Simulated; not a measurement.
# CdTeSe3: one candidate of a structure search

Aim: relax a trial structure of CdTeSe3 and see where it ends.

Method: DFT PBE, scalar-relativistic, plane waves, PAW.

## Step 1: The system as given

The structure is trigonal, space group R32 (No. 155). The conventional cell has a = 6.690 Å, b = 6.690 Å, c = 12.807 Å, α = 90.00°, β = 90.00°, γ = 120.00°. Cd (site symmetry 32) has 3 Se at 1.60 Å as nearest neighbours. Te (site symmetry 32) has 6 Se at 3.37 Å as nearest neighbours. Around Se (site symmetry 2) lie 1 Cd at 1.60 Å.

As a file:

```xyz
5
Lattice="3.3448 1.9311 4.2690 -3.3448 1.9311 4.2690 0.0000 -3.8623 4.2690" Properties=species:S:1:pos:R:3 pbc="T T T"
Cd    0.0000    0.0000    0.0000
Te    0.0000    0.0000    6.4035
Se    1.7445    1.9311    4.2690
Se   -2.5447    0.5452    4.2690
Se    0.8002   -2.4763    4.2690
```

Recipe of the guess: species swapped into a database cell of BaCO3 (R32, No. 155), with Te on the Ba sites, Cd on the C sites and Se on the O sites. Lengths come from tabulated atomic sizes and are only a guess.

## Step 2: Probe: one point on a coarse mesh

Contents of input.yaml:

```yaml
crystal:
  lattice:
    - [3.34480706, 1.93112526, 4.26901023]
    - [-3.34480706, 1.93112526, 4.26901023]
    - [0.0, -3.86225051, 4.26901023]
  atoms:
    - { symbol: Cd, position: [0.0, 0.0, 0.0] }
    - { symbol: Te, position: [0.5, 0.5, 0.5] }
    - { symbol: Se, position: [0.760777, 0.239223, 0.0] }
    - { symbol: Se, position: [0.0, 0.760777, 0.239223] }
    - { symbol: Se, position: [0.239223, 0.0, 0.760777] }
basis:
  ecutwfc: 420
kpoints:
  mp_grid: { grid: [3, 3, 3] }
hamiltonian:
  xc: pbe
scf:
  occupations: { method: gaussian, width: 0.1 }
  lower_state_search: "off"
output:
  forces: true
  stress: true
  eigenvalues: true
```

Run with:

```console
> dft run input.yaml --threads 1 --pin off --max-ram 2560MiB --backend cpu --events-out ev --progress --plain --runs-dir out
```

The program printed (excerpt; [...] marks lines left out):

```text
[...]
SCF converged after 8 iterations
Free energy (F): -31593.167800 eV
[...]
E sigma→0 (E₀):  -31593.158251 eV
Entropy (-TS):   -0.019099 eV (-3.820 meV/atom)
Fermi energy:    6.286639 eV
[...]
--- Forces (eV/Å), atoms counted from 1 ---
  atom   1  Cd     0.00000000     0.00000000     0.00000000
  atom   2  Te    -0.00000000     0.00000000    -0.00000000
  atom   3  Se   -65.05654325     0.00000000     0.00000000
  atom   4  Se    32.52827163   -56.34061914     0.00000002
  atom   5  Se    32.52827163    56.34061914    -0.00000002
[...]
--- Stress (GPa, compression-positive) ---
      149.240341       0.000000      -0.000000
        0.000000     149.240341      -0.000000
       -0.000000      -0.000000      -2.152883
  P = ⅓ Tr σ = 98.7759 GPa (987.759 kbar)
--- Band table (eV; the first three rows and the last of 6) ---
[...]
```

Wall time 6.9 s (1 thread of Arm Neoverse V1, shared host); peak memory 0.39 GiB.

Read-out: pressure 98.8 GPa, largest force 65.06 eV/Å, gap on this mesh 0.09 eV. A cheap, loose relaxation comes first.

## Step 3: Rough relaxation on the coarse mesh

Edit input.yaml of step 2 so:

```diff
@@ -24 +24,6 @@
   eigenvalues: true
+relax:
+  adjacent_minimum: "off"
+  f_tol: 0.04
+  max_steps: 70
+  cell: { stress_tol: 0.4 }
```

Run with:

```console
> dft run input.yaml --threads 1 --pin off --max-ram 2560MiB --backend cpu --events-out ev --progress --plain --runs-dir out
```

The program printed:

```text
Warning: RAYON_NUM_THREADS=1 ignored (pool sized by the plan → 1); use --threads N
Engine: dft, aarch64-unknown-linux-gnu
Pseudopotentials: kind: paw
Pseudopotential: Cd, paw, valence charge 20, recommended cutoff 420 eV (normal), Cd.paw
Pseudopotential: Te, paw, valence charge 16, recommended cutoff 420 eV (normal), Te.paw
Pseudopotential: Se, paw, valence charge 16, recommended cutoff 420 eV (normal), Se.paw
Functional definition: PBE
  parameter kappa = 0.804
  parameter beta = 0.06672455060314922
  exchange = pbe_x(kappa = kappa, mu = beta*pi^2/3)
  correlation = pbe_c(beta = beta)
Crystal: 5 atoms, lattice volume = 165.447 Å³
Basis set: ecut = 420 eV, 3261 PW (Γ), exchange–correlation on 80×80×80 points (8 copies of the dense FFT grid, shifted against one another)
Bands: 51, of which v1, the nominal top of the filled ones, is band 42 counted from 1 (41 counted from 0)
Symmetry: 6 space group operations
Space group: R32 (ITA 155), of the structure as read, at distance tolerance 5.5e-5 Å
k-points: 6 of 27 (time reversal used)
Non-local potential: Cd, projectors of the file, l = 0: 3, l = 1: 2, l = 2: 2, l = 3: 1
Non-local potential: Te, projectors of the file, l = 0: 2, l = 1: 2, l = 2: 2, l = 3: 2
Non-local potential: Se, projectors of the file, l = 0: 2, l = 1: 2, l = 2: 3, l = 3: 1
PAW form: soft (Blöchl's): semilocal exchange-correlation on the pseudo side does not see the compensation charge
PAW one-centre angular grid: Cd, 590 points (default); XC on 64 Gauss nodes
PAW one-centre angular grid: Te, 590 points (default); XC on 64 Gauss nodes
PAW one-centre angular grid: Se, 590 points (default); XC on 64 Gauss nodes
Initial density: superposition of atomic densities (neutral atoms: chi_scale 0, normalization atom), corrected by the library's trained network
Initial wavefunctions: pseudopotential atomic-orbital guess
Functional: x = pbe(κ = 0.804, μ = 0.2195149727645171), c = pbe(β = 0.06672455060314922)
SCF iter   1: F=—  HF=-31593.228550 eV  |F-HF|=—  |Δ(HF+E_count)|=         —  Δρ=1.89e-2  dr2=6.07e-1  ethr=1.77e-3  ⟨swp⟩=7.5  Hψ=1349  notcnv=0  defer=4
preconditioner: auto → LDOS  [insulator: Δε(μ)=0.163 eV  Ē_g=11.705 eV  σ=0.100 eV  W_gap=0.69  n_scr=50 (ndim 8)  ℏωp=15.8 eV  f_vac=0.259  D(μ)=4.18/eV (n_scr^D=20)  ε∞_Penn≈2.8  β→1.0]
SCF iter   2: F=—  HF=-31593.194499 eV  |F-HF|=—  |Δ(HF+E_count)|=   3.41e-2  Δρ=8.96e-3  dr2=1.16e-1  ethr=7.23e-4  ⟨swp⟩=3.0  Hψ=665  notcnv=0  defer=19
SCF iter   3: F=—  HF=-31593.167778 eV  |F-HF|=—  |Δ(HF+E_count)|=   2.67e-2  Δρ=1.47e-3  dr2=6.36e-3  ethr=1.38e-4  ⟨swp⟩=2.0  Hψ=556  notcnv=0  defer=19
SCF iter   4: F=—  HF=-31593.167799 eV  |F-HF|=—  |Δ(HF+E_count)|=   2.10e-5  Δρ=3.94e-4  dr2=2.04e-4  ethr=7.57e-6  ⟨swp⟩=2.0  Hψ=515  notcnv=0  defer=19
SCF iter   5: F=—  HF=-31593.167797 eV  |F-HF|=—  |Δ(HF+E_count)|=   2.07e-6  Δρ=9.48e-5  dr2=1.52e-5  ethr=2.42e-7  ⟨swp⟩=2.0  Hψ=534  notcnv=0  defer=19
SCF iter   6: F=—  HF=-31593.167799 eV  |F-HF|=—  |Δ(HF+E_count)|=   1.78e-6  Δρ=2.93e-5  dr2=2.20e-6  ethr=1.82e-8  ⟨swp⟩=2.0  Hψ=535  notcnv=0  defer=19
SCF iter   7: F=—  HF=-31593.167800 eV  |F-HF|=—  |Δ(HF+E_count)|=   1.48e-6  Δρ=1.04e-5  dr2=3.15e-7  ethr=2.62e-9  ⟨swp⟩=3.0  Hψ=539  notcnv=0  defer=19
SCF iter   8: F=-31593.167800 eV  HF=-31593.167800 eV  |F-HF|=2.14e-8  |Δ(HF+E_count)|=   1.10e-7  Δρ=3.23e-6  dr2=2.29e-8  ethr=1.19e-10  ⟨swp⟩=12.3  Hψ=1464  notcnv=0
SCF 1 converged in 8 iterations: F = -31593.167800 eV  dr2 = 2.29e-8
relax step   1: F+E_penalty+E_count = -31593.16780010 eV  Δ(F+E_penalty+E_count) = +0.000e0 eV  max|allowed force component| = 6.506e1 eV/Å  Δτ_max = 0.0000 Å  P = +98.776 GPa  Ω = 165.447 Å³  (8 SCF iters, dr2 threshold 1.00e-7 eV, accepted)
Crystal: 5 atoms, lattice volume = 170.579 Å³
Basis set: ecut = 420 eV, 3345 PW (Γ), exchange–correlation on 80×80×80 points (8 copies of the dense FFT grid, shifted against one another)
Initial density: handed on by an earlier stage of this run
Initial wavefunctions: those handed on with the density
SCF iter   1: F=—  HF=-31622.677853 eV  |F-HF|=—  |Δ(HF+E_count)|=         —  Δρ=2.46e-2  dr2=2.92e0  ethr=3.10e-3  ⟨swp⟩=6.8  Hψ=1329  notcnv=0  defer=2
preconditioner: auto → LDOS  [insulator: Δε(μ)=0.338 eV  Ē_g=12.527 eV  σ=0.100 eV  W_gap=0.69  n_scr=50 (ndim 8)  ℏωp=17.1 eV  f_vac=0.257  D(μ)=2.63/eV (n_scr^D=14)  ε∞_Penn≈2.9  β→1.0]
SCF iter   2: F=—  HF=-31622.550416 eV  |F-HF|=—  |Δ(HF+E_count)|=   1.27e-1  Δρ=1.56e-2  dr2=7.77e-1  ethr=3.10e-3  ⟨swp⟩=3.0  Hψ=651  notcnv=0  defer=17
SCF iter   3: F=—  HF=-31622.379566 eV  |F-HF|=—  |Δ(HF+E_count)|=   1.71e-1  Δρ=1.56e-3  dr2=6.36e-3  ethr=9.26e-4  ⟨swp⟩=4.0  Hψ=587  notcnv=0  defer=17
SCF iter   4: F=—  HF=-31622.380372 eV  |F-HF|=—  |Δ(HF+E_count)|=   8.06e-4  Δρ=5.22e-4  dr2=3.08e-4  ethr=7.57e-6  ⟨swp⟩=2.0  Hψ=544  notcnv=0  defer=17
SCF iter   5: F=—  HF=-31622.380505 eV  |F-HF|=—  |Δ(HF+E_count)|=   1.33e-4  Δρ=1.82e-4  dr2=6.75e-5  ethr=3.67e-7  ⟨swp⟩=2.0  Hψ=556  notcnv=0  defer=17
SCF iter   6: F=—  HF=-31622.380495 eV  |F-HF|=—  |Δ(HF+E_count)|=   1.01e-5  Δρ=5.12e-5  dr2=3.80e-6  ethr=8.03e-8  ⟨swp⟩=2.0  Hψ=539  notcnv=0  defer=17
SCF iter   7: F=-31622.380496 eV  HF=-31622.380496 eV  |F-HF|=1.40e-7  |Δ(HF+E_count)|=   8.03e-7  Δρ=1.29e-5  dr2=3.06e-7  ethr=5.95e-10  ⟨swp⟩=12.7  Hψ=1576  notcnv=0
SCF 2 converged in 7 iterations: F = -31622.380496 eV  dr2 = 3.06e-7
relax step   2: F+E_penalty+E_count = -31622.38049582 eV  Δ(F+E_penalty+E_count) = -2.921e1 eV  max|allowed force component| = 2.717e1 eV/Å  Δτ_max = 0.1977 Å  P = +43.187 GPa  Ω = 170.579 Å³  energy of the carried Pulay correction = -5.356e-3 eV  (7 SCF iters, dr2 threshold 5.00e-7 eV, accepted)
Crystal: 5 atoms, lattice volume = 180.165 Å³
Basis set: ecut = 420 eV, 3511 PW (Γ), exchange–correlation on 80×80×80 points (8 copies of the dense FFT grid, shifted against one another)
iter 1 solved again at ethr=1.46e-3 eV; its pass at ethr=3.10e-3 eV (dr2=1.22e0 eV) is discarded
SCF iter   1: F=—  HF=-31632.856163 eV  |F-HF|=—  |Δ(HF+E_count)|=         —  Δρ=1.47e-2  dr2=1.22e0  ethr=1.46e-3  ⟨swp⟩=1.7  Hψ=1759  notcnv=0
preconditioner: auto → LDOS  [insulator: Δε(μ)=0.254 eV  Ē_g=11.506 eV  σ=0.100 eV  W_gap=0.56  n_scr=50 (ndim 8)  ℏωp=16.6 eV  f_vac=0.255  D(μ)=2.83/eV (n_scr^D=14)  ε∞_Penn≈3.1  β→1.0]
SCF iter   2: F=—  HF=-31632.711613 eV  |F-HF|=—  |Δ(HF+E_count)|=   1.45e-1  Δρ=6.68e-3  dr2=1.61e-1  ethr=1.45e-3  ⟨swp⟩=4.0  Hψ=664  notcnv=0
SCF iter   3: F=—  HF=-31632.683275 eV  |F-HF|=—  |Δ(HF+E_count)|=   2.83e-2  Δρ=1.30e-3  dr2=3.90e-3  ethr=1.91e-4  ⟨swp⟩=2.3  Hψ=646  notcnv=0  defer=17
SCF iter   4: F=—  HF=-31632.681856 eV  |F-HF|=—  |Δ(HF+E_count)|=   1.42e-3  Δρ=3.02e-4  dr2=1.40e-4  ethr=4.64e-6  ⟨swp⟩=2.0  Hψ=520  notcnv=0  defer=17
SCF iter   5: F=—  HF=-31632.681865 eV  |F-HF|=—  |Δ(HF+E_count)|=   9.05e-6  Δρ=9.94e-5  dr2=3.49e-5  ethr=1.67e-7  ⟨swp⟩=2.0  Hψ=535  notcnv=0  defer=17
SCF iter   6: F=—  HF=-31632.681853 eV  |F-HF|=—  |Δ(HF+E_count)|=   1.17e-5  Δρ=2.08e-5  dr2=5.07e-7  ethr=4.16e-8  ⟨swp⟩=2.0  Hψ=517  notcnv=0  defer=17
SCF iter   7: F=-31632.681854 eV  HF=-31632.681854 eV  |F-HF|=1.46e-8  |Δ(HF+E_count)|=   6.69e-7  Δρ=4.99e-6  dr2=4.19e-8  ethr=5.95e-10  ⟨swp⟩=11.7  Hψ=1762  notcnv=0
SCF 3 converged in 7 iterations: F = -31632.681854 eV  dr2 = 4.19e-8
relax step   3: F+E_penalty+E_count = -31632.68185357 eV  Δ(F+E_penalty+E_count) = -1.030e1 eV  max|allowed force component| = 1.302e1 eV/Å  Δτ_max = 0.0891 Å  P = +18.698 GPa  Ω = 180.165 Å³  energy of the carried Pulay correction = -1.494e-2 eV  (7 SCF iters, dr2 threshold 5.00e-7 eV, accepted)
[... 13 lines left out ...]
relax step   4: F+E_penalty+E_count = -31637.85954513 eV  Δ(F+E_penalty+E_count) = -5.178e0 eV  max|allowed force component| = 6.256e0 eV/Å  Δτ_max = 0.1655 Å  P = +7.870 GPa  Ω = 171.168 Å³  energy of the carried Pulay correction = -5.960e-3 eV  (7 SCF iters, dr2 threshold 5.00e-7 eV, accepted)
[... 13 lines left out ...]
relax step   5: F+E_penalty+E_count = -31640.23524238 eV  Δ(F+E_penalty+E_count) = -2.376e0 eV  max|allowed force component| = 3.154e0 eV/Å  Δτ_max = 0.1595 Å  P = +3.591 GPa  Ω = 159.609 Å³  energy of the carried Pulay correction = +6.299e-3 eV  (7 SCF iters, dr2 threshold 5.00e-7 eV, accepted)
[... 13 lines left out ...]
relax step   6: F+E_penalty+E_count = -31641.29919882 eV  Δ(F+E_penalty+E_count) = -1.064e0 eV  max|allowed force component| = 1.279e0 eV/Å  Δτ_max = 0.1691 Å  P = +3.321 GPa  Ω = 146.213 Å³  energy of the carried Pulay correction = +2.165e-2 eV  (8 SCF iters, dr2 threshold 5.00e-7 eV, accepted)
[... 12 lines left out ...]
relax step   7: F+E_penalty+E_count = -31641.55621195 eV  Δ(F+E_penalty+E_count) = -2.570e-1 eV  max|allowed force component| = 4.762e-1 eV/Å  Δτ_max = 0.0982 Å  P = +1.358 GPa  Ω = 148.329 Å³  energy of the carried Pulay correction = +1.913e-2 eV  (7 SCF iters, dr2 threshold 5.00e-7 eV, accepted)
[... 11 lines left out ...]
relax step   8: F+E_penalty+E_count = -31641.60534267 eV  Δ(F+E_penalty+E_count) = -4.913e-2 eV  max|allowed force component| = 1.010e-1 eV/Å  Δτ_max = 0.0420 Å  P = +0.184 GPa  Ω = 150.436 Å³  energy of the carried Pulay correction = +1.667e-2 eV  (6 SCF iters, dr2 threshold 5.00e-7 eV, accepted)
[... 9 lines left out ...]
relax step   9: F+E_penalty+E_count = -31641.60792991 eV  Δ(F+E_penalty+E_count) = -2.587e-3 eV  max|allowed force component| = 1.427e-2 eV/Å  Δτ_max = 0.0162 Å  P = -0.008 GPa  Ω = 150.730 Å³  energy of the carried Pulay correction = +1.633e-2 eV  (5 SCF iters, dr2 threshold 5.00e-7 eV, accepted)
Basis set: ecut = 420 eV, 2927 PW (Γ), exchange–correlation on 72×72×72 points (8 copies of the dense FFT grid, shifted against one another)
Initial wavefunctions: pseudopotential atomic-orbital guess (no wavefunctions were taken with the density)
iter 1 solved again at ethr=2.36e-7 eV; its pass at ethr=3.10e-3 eV (dr2=1.98e-4 eV) is discarded
SCF iter   1: F=—  HF=-31641.595914 eV  |F-HF|=—  |Δ(HF+E_count)|=         —  Δρ=6.28e-4  dr2=1.81e-5  ethr=2.36e-7  ⟨swp⟩=3.7  Hψ=1920  notcnv=0
preconditioner: auto → Resta (q_TF=auto, 2.475 Å⁻¹)  ε∞=4.0  [insulator: Δε(μ)=0.381 eV  Ē_g=10.500 eV  σ=0.100 eV  W_gap=0.99  n_scr=32 (ndim 8)  ℏωp=18.1 eV  f_vac=0.135  D(μ)=0.11/eV (n_scr^D=0)  ε∞_Penn≈4.0]
SCF iter   2: F=—  HF=-31641.604063 eV  |F-HF|=—  |Δ(HF+E_count)|=   8.15e-3  Δρ=3.18e-4  dr2=4.50e-6  ethr=2.15e-8  ⟨swp⟩=2.0  Hψ=414  notcnv=0
SCF iter   3: F=—  HF=-31641.606772 eV  |F-HF|=—  |Δ(HF+E_count)|=   2.71e-3  Δρ=6.16e-5  dr2=3.61e-7  ethr=5.35e-9  ⟨swp⟩=2.0  Hψ=414  notcnv=0
SCF iter   4: F=—  HF=-31641.606874 eV  |F-HF|=—  |Δ(HF+E_count)|=   1.02e-4  Δρ=4.78e-6  dr2=4.30e-8  ethr=4.30e-10  ⟨swp⟩=2.0  Hψ=534  notcnv=0
SCF iter   5: F=—  HF=-31641.606874 eV  |F-HF|=—  |Δ(HF+E_count)|=   2.14e-7  Δρ=2.08e-6  dr2=1.33e-8  ethr=5.12e-11  ⟨swp⟩=3.0  Hψ=552  notcnv=0
SCF iter   6: F=-31641.606874 eV  HF=-31641.606874 eV  |F-HF|=2.11e-9  |Δ(HF+E_count)|=   1.67e-8  Δρ=8.89e-7  dr2=2.48e-9  ethr=3.81e-12  ⟨swp⟩=4.0  Hψ=1230  notcnv=0
SCF 10 converged in 6 iterations: F = -31641.606874 eV  dr2 = 2.48e-9
relax step  10: F+E_penalty+E_count = -31641.60687388 eV  Δ(F+E_penalty+E_count) = +1.056e-3 eV  max|allowed force component| = 1.401e-2 eV/Å  Δτ_max = 0.0000 Å  P = -0.180 GPa  Ω = 150.730 Å³  stress off target by 2.16e-1 GPa  SCF on the basis re-selected at this cell (its energy is not comparable with the rows above)  (6 SCF iters)
basis re-selected at this cell: Δ(F+E_penalty+E_count) = +1.056e-3 eV, ΔP = -0.172 GPa vs the last step (what re-selecting the basis moved, of the pressure what is left beyond the Pulay correction that the steps carried, after the strain that the cell walked since its last selection, with what the two solves' SCF thresholds leave and, on support functions, any second-order correction that the steps lacked; it is no measure of the basis error at this ecutwfc). The dense FFT grid was sized anew with the basis: this SCF ran on 36×36×36 points, the steps before it on 40×40×40, so part of this shift can come from that change (see relax.cell in the input reference). This SCF's stress stands 2.16e-1 GPa from its target on what of the cell is left free (relax.cell.stress_tol is 4.00e-1 GPa) and its largest allowed force component is 1.40e-2 eV/Å (relax.f_tol is 4.00e-2 eV/Å): within both
SCF converged after 6 iterations
Free energy (F): -31641.606874 eV
Harris-Foulkes:  -31641.606874 eV  (|F-HF|=2.11e-9)
Internal energy: -31641.606334 eV  (E = F + TS)
E sigma→0 (E₀):  -31641.606604 eV
Entropy (-TS):   -0.000540 eV (-0.108 meV/atom)
Fermi energy:    7.240433 eV
--- Per-component energies (eV) ---
  E_band       = -2013.707754
  E_kinetic    = 1036.349173
  E_local      = -12989.420921  (includes V_loc(G=0)·N_el)
  E_nonlocal   = -2063.352014
  E_hartree    = 6441.709487
  E_xc         = -611.084059
  E_vxc        = -616.639531  (∫ρ·V_xc dr)
  E_paw        = -14479.674918  (= ΣΔE_a)
  E_vpaw       = -264.064123  (= ΣTr[D̂ρ^β])
  E_aug_tail   = -0.001974  (compensation charges beyond the density's cutoff)
  E_ewald      = -8976.131107
  E_smearing   = -0.000540  (= −TS)
  E_closure    = -0.000000  (closes the sum)
  Σ components = -31641.606874   (vs F -31641.606874, Δ=0.00e0)
--- Forces (eV/Å), atoms counted from 1 ---
  atom   1  Cd    -0.00000000     0.00000000     0.00000000
  atom   2  Te    -0.00000000     0.00000000     0.00000000
  atom   3  Se    -0.01401479     0.00000000     0.00000000
  atom   4  Se     0.00700740    -0.01213717     0.00000000
  atom   5  Se     0.00700740     0.01213717    -0.00000000
  max |Σ_I F_I| component: 7.55e-17 eV/Å
--- Stress (GPa, compression-positive) ---
       -0.161121       0.000000       0.000000
        0.000000      -0.161121      -0.000000
        0.000000      -0.000000      -0.216412
  P = ⅓ Tr σ = -0.1796 GPa (-1.796 kbar)
--- Band table (eV; the first three rows and the last of 6) ---
  k-point 0: bands = ["-95.1510", "-56.2738", "-56.1874", "-56.1874", "-40.3034", "-40.3030", "-40.3030", "-40.2823", "-40.2823", "-40.2823", "-40.1917", "-40.1908", "-40.1908", "-40.0816", "-40.0816", "-40.0815", "-40.0708", "-40.0708", "-40.0708", "-31.0803", "-31.0748", "-31.0748", "-31.0597", "-31.0597", "-7.1979", "-4.9789", "-4.9789", "-2.6726", "-1.0731", "-1.0731", "-1.0205", "-1.0205", "-0.9914", "1.5808", "2.1112", "2.1112", "4.2355", "4.7935", "4.7935", "6.3838", "6.4539", "6.4539", "8.6767", "8.6767", "9.0248", "10.3897", "12.1195", "12.9656", "13.2945", "13.2945", "14.6280"]
  k-point 1: bands = ["-95.1510", "-56.2738", "-56.1875", "-56.1874", "-40.3033", "-40.3031", "-40.3029", "-40.2823", "-40.2823", "-40.2823", "-40.1915", "-40.1911", "-40.1906", "-40.0816", "-40.0815", "-40.0815", "-40.0708", "-40.0708", "-40.0708", "-31.0804", "-31.0748", "-31.0748", "-31.0597", "-31.0597", "-6.9222", "-5.3900", "-4.8985", "-3.0610", "-1.0812", "-1.0754", "-1.0492", "-1.0312", "-0.9828", "1.7381", "1.9585", "3.5259", "3.6269", "4.9470", "5.5547", "5.7313", "6.2233", "6.5892", "7.8387", "9.1402", "9.7128", "10.3402", "11.2890", "12.1591", "13.4419", "14.0951", "14.5148"]
  k-point 2: bands = ["-95.1510", "-56.2738", "-56.1875", "-56.1874", "-40.3033", "-40.3032", "-40.3029", "-40.2823", "-40.2823", "-40.2823", "-40.1913", "-40.1912", "-40.1907", "-40.0816", "-40.0815", "-40.0815", "-40.0708", "-40.0708", "-40.0707", "-31.0804", "-31.0748", "-31.0748", "-31.0597", "-31.0596", "-6.6492", "-5.4482", "-5.0427", "-3.5497", "-1.1024", "-1.0853", "-1.0579", "-1.0350", "-1.0131", "1.7796", "2.7774", "3.1341", "4.7262", "4.9089", "5.2445", "5.7799", "6.1193", "6.4363", "7.4533", "9.3967", "9.8076", "9.9640", "10.8849", "12.6123", "13.2021", "14.0310", "14.7508"]
  k-point 5: bands = ["-95.1510", "-56.2738", "-56.1875", "-56.1875", "-40.3033", "-40.3031", "-40.3029", "-40.2823", "-40.2823", "-40.2822", "-40.1913", "-40.1911", "-40.1908", "-40.0816", "-40.0815", "-40.0815", "-40.0708", "-40.0708", "-40.0707", "-31.0804", "-31.0748", "-31.0748", "-31.0596", "-31.0596", "-6.2731", "-5.4018", "-5.2789", "-4.1679", "-1.0955", "-1.0779", "-1.0475", "-1.0413", "-1.0326", "2.2655", "2.9315", "3.9841", "4.1544", "4.6637", "5.0123", "5.6225", "6.5044", "7.0444", "7.6266", "8.5370", "9.1518", "10.3694", "11.5481", "12.5481", "12.9409", "14.3525", "14.7346"]
--- Relaxed structure (9 steps of the walk, 9 accepted, 1 SCFs on fresh bases) ---
  F+E_penalty+E_count = -31641.60687388 eV   max|allowed force component| = 1.401e-2 eV/Å   (the final SCF, on the basis selected at the relaxed cell)
  cell:  # Å, volume = 150.7297 Å³
    - [3.494407593859207, 2.0174971663640635, 3.5633718574388293]
    - [-3.494407593859207, 2.0174971663640635, 3.5633718574388293]
    - [1.9047790583762546e-17, -4.0349943285545935, 3.563371859801786]
  atoms:
    - { symbol: Cd, position: [1.0335400923604172e-18, -3.1490271956063593e-19, -7.186373726839456e-19] }
    - { symbol: Te, position: [0.5000000000000001, 0.5000000000000001, 0.5000000000000001] }
    - { symbol: Se, position: [0.6206555049740613, 0.3793444950259388, 0.0] }
    - { symbol: Se, position: [0.0, 0.6206555049740613, 0.3793444950259387] }
    - { symbol: Se, position: [0.37934449502593887, 1.1102230246251565e-16, 0.6206555049740615] }
```

It took 74 s on 1 thread of Arm Neoverse V1, shared host; peak memory 0.41 GiB.

The steps of the relaxation:

```
step  E - E(step 1) (eV/cell)  largest force component (eV/Å)  pressure (GPa)  volume (Å³)
   1                   0.0000                         65.0565           98.78       165.45
   2                 -29.2127                         27.1696           43.19       170.58
   3                 -39.5141                         13.0223           18.70       180.16
   4                 -44.6917                          6.2555            7.87       171.17
   5                 -47.0674                          3.1535            3.59       159.61
   6                 -48.1314                          1.2792            3.32       146.21
   7                 -48.3884                          0.4762            1.36       148.33
   8                 -48.4375                          0.1010            0.18       150.44
   9                 -48.4401                          0.0143           -0.01       150.73
  10                 -48.4391                          0.0140           -0.18       150.73
```

Step 1 is the start. Step 10 repeats the geometry before it on a plane-wave basis chosen anew for that cell, so its energy need not be comparable with the rows above.

Lengths and angles in the start's conventional setting:

|  | before | after | change |
| --- | --- | --- | --- |
| a (Å) | 6.690 | 6.989 | +4.5 % |
| b (Å) | 6.690 | 6.989 | +4.5 % |
| c (Å) | 12.807 | 10.690 | -16.5 % |
| volume (Å³/atom) | 33.09 | 30.15 | -8.9 % |
| shortest distance (Å) | 1.600 | 2.651 | +65.7 % |
| space group (0.01 Å) | R32 | R32 | same |

Forces and stress were held to the start's 6 operations: a distortion of lower symmetry was not tested.

[end of part 1 of 3]
